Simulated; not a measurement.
**LiSb3 (Pm-3m): relaxation of cell and ions from a Python script**

The task is a relaxation of cell and ions, for LiSb3 (Pm-3m).

Program: an electronic-structure code through its Python package. Level of theory: DFT LDA, plane waves, PAW. These are calculated values, not measurements.

## Step 1: The system

It takes space group Pm-3m (No. 221, cubic). Conventional cell: a = 4.681 Å, b = 4.681 Å, c = 4.681 Å, α = 90.00°, β = 90.00°, γ = 90.00°. Li (site symmetry m-3m) has 12 Sb at 3.31 Å as nearest neighbours. Sb (site symmetry 4/mmm) is surrounded by 4 Li at 3.31 Å and 8 Sb at 3.31 Å.

The script holds or builds the structure itself.

## Step 2: Script

run_vcrelax.py

```python
# -*- coding: utf-8 -*-
import warnings

import dft as az
from ase import Atoms
from ase.io import write
from ase.neighborlist import neighbor_list
import numpy as np

def edges_and_angles(cell):
    cell = np.asarray(cell)
    a, b, c = np.linalg.norm(cell, axis=1)
    cosines = cell[1] @ cell[2] / (b * c), cell[0] @ cell[2] / (a * c), cell[0] @ cell[1] / (a * b)
    return (a, b, c, *np.degrees(np.arccos(cosines)))

warnings.simplefilter("ignore", az.DeckWarning)

lattice = az.Lattice.of(
    [4.681021, 0.0, 0.0],
    [0.0, 4.681021, 0.0],
    [0.0, 0.0, 4.681021],
)
sites = [
    ("Li", [0.0, 0.0, 0.0]),
    ("Sb", [0.5, 0.0, 0.5]),
    ("Sb", [0.0, 0.5, 0.5]),
    ("Sb", [0.5, 0.5, 0.0]),
]
cell = az.Crystal(lattice=lattice)
for symbol, position in sites:
    cell = cell.atom(symbol, position)

calc = (
    cell.calculation()
    .functional("LDA")
    .kpoints(4, 4, 4)
    .occupations("cold", width=50 * az.meV)
    .relax(force_tolerance=0.01, max_steps=60, fix_cell=["c", "angles"])
)
steps = []


def follow(event):
    if event["event"] != "relax_step":
        return
    row = event["data"]
    steps.append(row)
    print(f"step {row['step']:3d}  E = {row['lagrangian_ev']:.5f} eV  largest force component = {row['allowed_force_max_ev_ang']:.4f} eV/A  P = {row['pressure_gpa']:.3f} GPa")


done = calc.session().plan(threads=1).execute(on_event=follow)
summary = done.report

first, last = steps[0], steps[-1]
symbols = [site.symbol for site in done.lattice.sites]
print(f"energy gained {first['lagrangian_ev'] - last['lagrangian_ev']:.4f} eV in {len(steps) - 1} steps")
for label, vectors in (("before", first["cell_ang"]), ("after", done.lattice.cell_ang)):
    print(label, "a b c (A) {:.4f} {:.4f} {:.4f}  angles {:.2f} {:.2f} {:.2f}".format(*edges_and_angles(vectors)), f" V = {abs(np.linalg.det(vectors)):.3f} A^3")
print("final stress xx yy zz (GPa, compression positive):", np.round(np.diag(summary["stress_gpa"]), 3) + 0.0)

final = Atoms(symbols, positions=last["positions_ang"], cell=done.lattice.cell_ang, pbc=True)
i, j, d = neighbor_list("ijd", final, 4.5)
print("neighbours within 1.1 times the shortest distance of each atom (A)")
for atom in range(len(final)):
    near = [m for m in np.argsort(d) if i[m] == atom]
    shell = [m for m in near if d[m] < 1.1 * d[near[0]]]
    print(f"{symbols[atom]}{atom} ({len(shell)}):", ", ".join(f"{symbols[j[m]]} {d[m]:.3f}" for m in shell))

relaxed = Atoms(symbols, positions=[site.position_ang for site in done.lattice.sites], cell=done.lattice.cell_ang, pbc=True)
write("relaxed.extxyz", relaxed, format="extxyz")

change = np.array(last["positions_ang"]) @ np.linalg.inv(last["cell_ang"]) - np.array(first["positions_ang"]) @ np.linalg.inv(first["cell_ang"])
moved = np.linalg.norm(change @ np.array(last["cell_ang"]), axis=1)
print("displacement within the cell, strain taken out (A):", " ".join(f"{s}:{d:.3f}" for s, d in zip(symbols, moved)))

print("%-22s %14.5f eV" % ("F = E - TS", summary["free_energy_ev"]))
print("%-22s %14.5f eV" % ("E", summary["internal_energy_ev"]))
print("%-22s %14.5f eV" % ("Harris-Foulkes", summary["harris_foulkes_ev"]))
print("%-22s %14.5f eV" % ("Fermi level", summary["fermi_energy_ev"]))
```

## Step 3: The run

Launch:

```bash
$ python run_vcrelax.py
```

What it wrote:

```text
step   1  E = -19209.20777 eV  largest force component = 0.0000 eV/A  P = -3.458 GPa
step   2  E = -19209.27928 eV  largest force component = 0.0000 eV/A  P = 1.407 GPa
step   3  E = -19209.28954 eV  largest force component = 0.0000 eV/A  P = -0.151 GPa
step   4  E = -19209.28959 eV  largest force component = 0.0000 eV/A  P = -0.062 GPa
step   5  E = -19209.28824 eV  largest force component = 0.0000 eV/A  P = -0.061 GPa
energy gained 0.0805 eV in 4 steps
before a b c (A) 4.6810 4.6810 4.6810  angles 90.00 90.00 90.00  V = 102.570 A^3
after a b c (A) 4.5275 4.5275 4.6810  angles 90.00 90.00 90.00  V = 95.953 A^3
final stress xx yy zz (GPa, compression positive): [ 0.026  0.026 -0.235]
neighbours within 1.1 times the shortest distance of each atom (A)
Li0 (12): Sb 3.201, Sb 3.201, Sb 3.201, Sb 3.201, Sb 3.256, Sb 3.256, Sb 3.256, Sb 3.256, Sb 3.256, Sb 3.256, Sb 3.256, Sb 3.256
Sb1 (12): Sb 3.201, Sb 3.201, Sb 3.201, Sb 3.201, Sb 3.256, Sb 3.256, Li 3.256, Sb 3.256, Sb 3.256, Li 3.256, Li 3.256, Li 3.256
Sb2 (12): Sb 3.201, Sb 3.201, Sb 3.201, Sb 3.201, Sb 3.256, Li 3.256, Li 3.256, Li 3.256, Sb 3.256, Li 3.256, Sb 3.256, Sb 3.256
Sb3 (12): Li 3.201, Li 3.201, Li 3.201, Li 3.201, Sb 3.256, Sb 3.256, Sb 3.256, Sb 3.256, Sb 3.256, Sb 3.256, Sb 3.256, Sb 3.256
displacement within the cell, strain taken out (A): Li:0.000 Sb:0.000 Sb:0.000 Sb:0.000
F = E - TS               -19209.28824 eV
E                        -19209.28896 eV
Harris-Foulkes           -19209.28824 eV
Fermi level                   9.93570 eV
```

Wall time 13 s (1 thread of Arm Neoverse V1, shared host); peak memory 0.47 GiB.

File relaxed.extxyz afterwards:

```xyz
4
Lattice="4.52751406923545 3.5798343082763538e-96 0.0 3.5798343082763538e-96 4.52751406923545 0.0 0.0 0.0 4.681021" Properties=species:S:1:pos:R:3 pbc="T T T"
Li      -0.00000000       0.00000000       0.00000000
Sb       2.26375703      -0.00000000       2.34051050
Sb       0.00000000       2.26375703       2.34051050
Sb       2.26375703       2.26375703       0.00000000
```

Lines on the test bed's own set-up are left out of the output.

A comment line of the script is reworded here; the code is as run.

## Step 4: The run's own record

The report of the run holds:

```
                                                                  item         value
                                                     SCF cycles in all            25
                                                       k-points solved            18
                                                           plane waves          1863
                                                                 bands            29
                                                     valence electrons            48
                                                      free energy (eV)  -19209.28824
                                                      Fermi level (eV)         9.936
lowest empty less highest filled level on the mesh, by band count (eV)        -2.386
                              pressure (GPa; positive when compressed)         -0.06
```

## Step 5: The relaxation, step by step

Step by step:

| step | E - E(step 1) (eV/cell) | largest force component (eV/Å) | pressure (GPa) | volume (Å³) |
| --- | --- | --- | --- | --- |
| 1 | 0.0000 | 0.0000 | -3.46 | 102.57 |
| 2 | -0.0715 | 0.0000 | 1.41 | 93.70 |
| 3 | -0.0818 | 0.0000 | -0.15 | 96.10 |
| 4 | -0.0818 | 0.0000 | -0.06 | 95.95 |
| 5 | -0.0805 | 0.0000 | -0.06 | 95.95 |

Step 1 is the start. Step 5 repeats the geometry before it on a plane-wave basis chosen anew for that cell, so its energy need not be comparable with the rows above.

|  | before | after | change |
| --- | --- | --- | --- |
| a (Å) | 4.681 | 4.528 | -3.3 % |
| b (Å) | 4.681 | 4.528 | -3.3 % |
| c (Å) | 4.681 | 4.681 | 0.0 % |
| volume (Å³/atom) | 25.64 | 23.99 | -6.5 % |
| shortest distance (Å) | 3.310 | 3.201 | -3.3 % |
| space group (0.01 Å) | Pm-3m | P4/mmm | changed |

## Step 6: The command-line twin

The engine's input of that run, saved to a file, gives the whole log.

input.yaml

```yaml
crystal:
  lattice:
    - [4.681021, 0.0, 0.0]
    - [0.0, 4.681021, 0.0]
    - [0.0, 0.0, 4.681021]
  atoms:
    - { symbol: Li, position: [0.0, 0.0, 0.0] }
    - { symbol: Sb, position: [0.5, 0.0, 0.5] }
    - { symbol: Sb, position: [0.0, 0.5, 0.5] }
    - { symbol: Sb, position: [0.5, 0.5, 0.0] }
kpoints:
  mp_grid: { grid: [4, 4, 4] }
hamiltonian:
  xc: lda
scf:
  occupations: { method: cold, width: 0.05 }
relax:
  f_tol: 0.01
  max_steps: 60
  cell: { fix: [c, angles] }
```

Launch:

```bash
$ dft run input.yaml --threads 1 --pin off --max-ram 3072MiB --backend cpu --events-out ev --progress --plain --runs-dir out
```

What it wrote (excerpt; [...] marks lines left out):

```text
Warning: crystal.symmetry: narrowed to the stabiliser of the fixed cell quantities (relax.cell.fix) — unitary ops 48 → 16. The narrowing is safe, since a smaller group never makes results wrong: the run goes on under it, on as many k-points as the starting group would need, or more. [...]
Warning: RAYON_NUM_THREADS=1 ignored (pool sized by the plan → 1); use --threads N
[...]
Pseudopotentials: kind: paw
Pseudopotential: Li, paw, valence charge 3, recommended cutoff 420 eV (normal), Li.paw
Pseudopotential: Sb, paw, valence charge 15, recommended cutoff 420 eV (normal), Sb.paw
Functional definition: SPW92
[...]
Crystal: 4 atoms, lattice volume = 102.570 Å³
Basis set: ecut = 420 eV, 2007 PW (Γ)
Bands: 29, of which v1, the nominal top of the filled ones, is band 24 counted from 1 (23 counted from 0)
Symmetry: 16 space group operations
k-points: 18 of 64
[...]
SCF iter   1: F=—  HF=-19209.226369 eV  |F-HF|=—  |Δ(HF+E_count)|=         —  Δρ=6.74e-3  dr2=3.20e-2  ethr=1.77e-3  ⟨swp⟩=6.9  Hψ=2286  notcnv=0
[...]
Entropy (-TS):   0.000718 eV (0.180 meV/atom)
Fermi energy:    9.935703 eV
[...]
--- Forces (eV/Å), atoms counted from 1 ---
  atom   1  Li     0.00000000     0.00000000     0.00000000
  atom   2  Sb     0.00000000     0.00000000     0.00000000
  atom   3  Sb     0.00000000    -0.00000000     0.00000000
  atom   4  Sb     0.00000000     0.00000000     0.00000000
[...]
--- Stress (GPa, compression-positive) ---
        0.025564       0.000000       0.000000
        0.000000       0.025564       0.000000
        0.000000       0.000000      -0.234908
  P = ⅓ Tr σ = -0.0613 GPa (-0.613 kbar)
--- Relaxed structure (4 steps of the walk, 4 accepted, 1 SCFs on fresh bases) ---
  F+E_penalty+E_count = -19209.28824278 eV   max|allowed force component| = 1.417e-29 eV/Å   (the final SCF, on the basis selected at the relaxed cell)
  cell:  # Å, volume = 95.9534 Å³
    - [4.52751406923545, 3.5798343082763538e-96, 0.0]
    - [3.5798343082763538e-96, 4.52751406923545, 0.0]
    - [0.0, 0.0, 4.681021]
  atoms:
    - { symbol: Li, position: [-1.4400180655820678e-34, 1.0285843325606203e-35, 0.0] }
    - { symbol: Sb, position: [0.5, -1.0285843325547735e-35, 0.5] }
    - { symbol: Sb, position: [2.0571686651003674e-35, 0.5, 0.5] }
    - { symbol: Sb, position: [0.5, 0.5, 0.0] }
```

It took 12 s on 1 thread of Arm Neoverse V1, shared host; peak memory 0.33 GiB.

Script and command line differ by 0.000 meV in the energy.

## Step 7: What came out

| quantity | value |
| --- | --- |
| free energy | -19209.2882 eV (-4802.3221 eV/atom) |
| moves of the relaxation | 3 |
| energy gained (ahead of the last change of basis) | 20.5 meV/atom |
| last largest force component | 0.0000 eV/Å |
| relaxed conventional cell | a = 4.528 Å, b = 4.528 Å, c = 4.681 Å, α = 90.00°, β = 90.00°, γ = 90.00° |
| space group at the end | P4/mmm |

**Reading.** The volume shrank by 6.5 % over 3 moves, and within 0.02 Å the space group became P4/mmm. Held cell parameters can themselves lower the symmetry. Notes:
- Forces vanish by symmetry, so the ions can't move, and the end may be a saddle.
- Under cold or Methfessel-Paxton smearing the entropy term is a generalised one and can be negative.
- Part of the cell is held or a pressure is applied, so the end point needn't be the zero-pressure lattice.
- The mesh is modest for a metal, so energies can be off by several to tens of meV an atom and pressures by half a GPa or more; differences at equal mesh fare better.
- The zero of the levels is a convention of the potentials, so an absolute Fermi energy is no work function.
- Energies along a relaxation are free energies. Rows at an unchanged volume are solved on a plane-wave basis chosen afresh for that cell, so the energy jumps there and such rows are no steps of the walk.
- The cell relaxed to the group P4/mmm; tensors and edges are in the axes of the typed cell.
- This cell is a computed structure, which may not be the phase found in nature.
